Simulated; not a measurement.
# YB2: response to strain, part 2 of 2

YB2 is deformed so: zz strain of -2 %. What stress and forces result, by LAPW, PAW and all-electron datasets made for the crystal?

DFT PBEsol; a database cell (COD). «Crystal datasets» are all-electron PAW datasets made for this crystal. Earlier steps stand in the parts before.

## Step 5: Datasets made for this crystal

Contents of input.yaml:

```yaml
crystal:
  lattice:
    - [3.3041995067, 0.0, 0.0]
    - [-1.6520997534, 2.861520712, 0.0]
    - [0.0, 0.0, 3.76957]
  atoms:
    - { symbol: "Y", position: [0.0, 0.0, 0.0] }
    - { symbol: B, position: [0.3333333333, 0.6666666667, 0.5] }
    - { symbol: B, position: [0.6666666667, 0.3333333333, 0.5] }
kpoints:
  mp_grid: { grid: [11, 11, 9] }
scf:
  occupations: { method: fermi_dirac, width: 0.03 }
hamiltonian:
  xc: pbesol
  pseudopotentials: { kind: all_electron, datasets: crystal }
output:
  forces: true
  stress: true
  eigenvalues: true
  efg: { contact_densities: true }
```

Launch:

```console
$ dft run input.yaml --threads 1 --pin off --max-ram 4096MiB --backend cpu --events-out ev --progress --plain --runs-dir out
```

What it wrote:

```text
hamiltonian.pseudopotentials.datasets: crystal makes datasets for this crystal and solves the spheres of its atoms anew in each pass: cutoff 280.0 eV, the density's 1120.0 eV; for an error of 0.50 meV an atom under PBE, 1.5 meV for the cell; an energy difference from a run of another recipe may be off by several times the error for the cell, under r2SCAN by more, where some 0.1 meV an atom stays at smaller errors; B in spheres of 0.953 Å, 3 of its electrons in bands; Y in spheres of 1.376 Å, 11 of its electrons in bands
Y: output.efg is read without spin–orbit coupling, which moves field gradients at and beside such atoms by some per cent and up to a factor of two; PAW files take it under magnetization.noncollinear and magnetization.spin_orbit
Engine: dft
Pseudopotentials: kind: all_electron
Pseudopotential: Y, paw, valence charge 11, recommended cutoff 280 eV (normal), Koelling and Harmon's equation, gaussian nucleus
Pseudopotential: B, paw, valence charge 3, recommended cutoff 280 eV (normal), Koelling and Harmon's equation, gaussian nucleus
Functional definition: PBEsol
  exchange = pbesol_x
  correlation = pbesol_c
Crystal: 3 atoms, lattice volume = 35.641 Å³
Basis set: ecut = 280 eV, 365 PW (Γ), exchange–correlation on 40×40×48 points (8 copies of the dense FFT grid, shifted against one another)
Bands: 13, of which v1, the nominal top of the filled ones, is band 9 counted from 1 (8 counted from 0)
Symmetry: 24 space group operations
Space group: P6/mmm (ITA 191), of the structure as read, at distance tolerance 3.3e-5 Å
k-points: 80 of 1089
Non-local potential: Y, projectors of the file, l = 0: 2, l = 1: 2, l = 2: 1
Non-local potential: B, projectors of the file, l = 0: 1, l = 1: 1
PAW form: soft (Blöchl's): semilocal exchange-correlation on the pseudo side does not see the compensation charge
PAW one-centre angular grid: Y, 590 points (default); XC on its mesh's 1893 points in the sphere
PAW one-centre angular grid: B, 110 points (default); XC on its mesh's 1961 points in the sphere
Initial density: superposition of atomic densities (neutral atoms: chi_scale 0, normalization atom)
Initial wavefunctions: pseudopotential atomic-orbital guess
Functional: x = pbesol(κ = 0.804, μ = 0.12345679012345678), c = pbesol(β = 0.046)
iter 1 solved again at ethr=1.57e-2 eV; its pass at ethr=1.00e-1 eV (dr2=2.66e0 eV) is discarded
SCF iter   1: F=—  HF=-93414.024899 eV  |F-HF|=—  |Δ(HF+E_count)|=         —  Δρ=6.25e-2  dr2=2.63e0  ethr=1.57e-2  ⟨swp⟩=2.1  Hψ=5556  notcnv=0
preconditioner: auto → none  [insulator: Δε(μ)=0.093 eV  Ē_g=15.637 eV  σ=0.030 eV  W_gap=0.62  n_scr=8 (ndim 8)  ℏωp=24.1 eV  f_vac=0.000  D(μ)=0.84/eV (n_scr^D=2)  ε∞_Penn≈3.4]
SCF iter   2: F=—  HF=-93413.508524 eV  |F-HF|=—  |Δ(HF+E_count)|=   5.16e-1  Δρ=2.26e-2  dr2=2.74e-1  ethr=1.55e-2  ⟨swp⟩=4.1  Hψ=2948  notcnv=0  defer=11
SCF iter   3: F=—  HF=-93413.488928 eV  |F-HF|=—  |Δ(HF+E_count)|=   1.96e-2  Δρ=1.02e-2  dr2=3.15e-2  ethr=1.61e-3  ⟨swp⟩=4.0  Hψ=2865  notcnv=0  defer=5
SCF iter   4: F=—  HF=-93413.507275 eV  |F-HF|=—  |Δ(HF+E_count)|=   1.83e-2  Δρ=4.28e-3  dr2=4.77e-3  ethr=1.86e-4  ⟨swp⟩=3.1  Hψ=2823  notcnv=0  defer=2
iter 5 solved again at ethr=7.91e-7 eV; its pass at ethr=2.80e-5 eV (dr2=1.34e-4 eV) is discarded
SCF iter   5: F=—  HF=-93413.513412 eV  |F-HF|=—  |Δ(HF+E_count)|=   6.14e-3  Δρ=8.48e-4  dr2=1.20e-4  ethr=7.91e-7  ⟨swp⟩=2.3  Hψ=4834  notcnv=0  defer=3
eigensolver tolerance schedule: the retry pair's looser diagonalisation over-reported the residual by 0.12 of it (diagonalisation noise at 0.12 of the residual, at the tolerance the schedule requests for it); recorded, not acted on — ethr = c·dr2/N_el stays at c = 1.0e-1
SCF iter   6: F=—  HF=-93413.513783 eV  |F-HF|=—  |Δ(HF+E_count)|=   3.70e-4  Δρ=2.02e-4  dr2=5.72e-6  ethr=7.06e-7  ⟨swp⟩=3.0  Hψ=1920  notcnv=0  defer=2
SCF iter   7: F=—  HF=-93413.513813 eV  |F-HF|=—  |Δ(HF+E_count)|=   3.09e-5  Δρ=2.94e-5  dr2=1.41e-7  ethr=3.36e-8  ⟨swp⟩=3.0  Hψ=1993  notcnv=0  defer=2
SCF iter   8: F=-93413.513814 eV  HF=-93413.513814 eV  |F-HF|=4.95e-10  |Δ(HF+E_count)|=   4.34e-7  Δρ=3.08e-6  dr2=1.96e-9  ethr=8.28e-10  ⟨swp⟩=3.3  Hψ=2093  notcnv=0  defer=2
SCF 1 converged in 8 iterations: F = -93413.513805 eV  dr2 = 1.96e-9
  Residual-converged pass: ⟨swp⟩=3.2  Hψ=2115  notcnv=0  max |occ|·‖R‖ = 6.4e-6 eV (tolerance 6.5e-6 eV)  dr2=2.00e-9  dr2_onsite=3.31e-9  max |Δocc| = 2.4e-10
SCF converged after 8 iterations
Free energy (F): -93413.513805 eV
Harris-Foulkes:  -93413.513805 eV  (|F-HF|=4.95e-10)
Internal energy: -93413.511021 eV  (E = F + TS)
E sigma→0 (E₀):  -93413.512413 eV
Entropy (-TS):   -0.002784 eV (-0.928 meV/atom)
Past the cutoff: the bands carry plane waves up to 1.75 times it, of which those up to 1.5 times it add -0.000381 eV an atom, each by itself; the spheres take 0.000187 eV an atom off the energy for waves past 1.75 times it
By the cutoff:   a pressure is off by up to 0.007 GPa (1.2 times the spheres' own share and the shells' term, over an atom's volume, and 0.004 GPa: a bound that held against runs at twice the plane waves)
Past the cutoffs: a stress includes 0.0011 GPa for waves and charges beyond them, in addition to the slope of what the spheres take
In the spheres:  the bands' charges fall short by 7.9e-7 e at most (sound up to 1e-3)
Fermi energy:    13.598318 eV
--- Per-component energies (eV) ---
  The terms above E_closure are by the made datasets' own strengths, without shells solved beside the bands.
--- Forces (eV/Å), atoms counted from 1 ---
  atom   1  Y     -0.00000000    -0.00000000     0.00000000
  atom   2  B      0.00000000     0.00000000    -0.00000000
  atom   3  B     -0.00000000    -0.00000000     0.00000000
  max |Σ_I F_I| component: 1.66e-31 eV/Å
--- Stress (GPa, compression-positive) ---
       -2.816840      -0.000000      -0.000000
        0.000000      -2.816840       0.000000
       -0.000000       0.000000       3.511268
  P = ⅓ Tr σ = -0.7075 GPa (-7.075 kbar)
--- PAW observables at the nuclei: V_zz in 10²¹ V/m², potentials from the cell's mean, atoms counted from 1 ---
  atom   1  Y  V_zz =    +1.209091   η = 0.0000   by run symmetry: allowed
            electrostatic potential = -5717.529592 V   contact ρ = 443213.436211 e/Å³
  atom   2  B  V_zz =    +0.274255   η = 0.0000   by run symmetry: allowed
            electrostatic potential = -329.092715 V   contact ρ = 481.649541 e/Å³
  atom   3  B  V_zz =    +0.274255   η = 0.0000   by run symmetry: allowed
            electrostatic potential = -329.092715 V   contact ρ = 481.649541 e/Å³
--- Band table (eV; the first three rows and the last of 80) ---
  k-point 0: bands = ["-27.2421", "-7.4328", "-6.8966", "-6.8966", "2.9178", "12.5784", "12.7595", "12.7595", "13.0270", "18.7166", "19.2806"]
  k-point 1: bands = ["-27.2401", "-7.4836", "-6.8937", "-6.8937", "3.0897", "11.6060", "12.8504", "12.8504", "13.9772", "18.2292", "18.2292"]
  k-point 2: bands = ["-27.2348", "-7.6083", "-6.8863", "-6.8863", "3.5577", "10.4482", "13.1104", "13.1104", "15.1162", "17.2026", "17.2026"]
  k-point 79: bands = ["-27.0785", "-7.6985", "-7.4931", "-7.4709", "6.3068", "7.0863", "10.3717", "12.6092", "12.8437", "19.7770", "20.8930"]
```

Wall time 6.2 s (1 thread of Arm Neoverse V2, shared host); peak memory 0.41 GiB.

This run gives: pressure -0.71 GPa; no gap; Vzz Y1 1.21 (η = 0.00), B2 0.27 (η = 0.00) (10²¹ V/m²).

## Step 6: Side by side

Stress (GPa, compression positive):

```tsv
method	xx	yy	zz	yz	xz	xy
LAPW	-2.82	-2.82	3.51	0.00	0.00	0.00
PAW	-2.79	-2.79	3.50	0.00	0.00	0.00
crystal datasets	-2.82	-2.82	3.51	0.00	0.00	0.00
```

```
          method  pressure (GPa)  Vzz Y1 (10²¹ V/m²)  Vzz B2 (10²¹ V/m²)  SCF cycles, by the record's count
            LAPW           -0.71                   –                   –                                  8
             PAW           -0.70                1.24                0.25                                  6
crystal datasets           -0.71                1.21                0.27                                  8
```

## Step 7: Results

What follows sums up all 2 parts.

| quantity | value |
| --- | --- |
| pressure | LAPW -0.71, PAW -0.70, crystal datasets -0.71 GPa |
| largest shear or deviatoric stress (LAPW) | 4.22 GPa |

The largest part of the stress beyond the pressure is 4.22 GPa in size, in the zz component; the atoms are carried along and not relaxed. No run of the undeformed cell stands beside it, so pressure and stress hold what the given cell had before the change, as far as its symmetry allows. PAW: stress within 0.03 GPa of LAPW. Crystal datasets: stress within 0.01 GPa of LAPW.
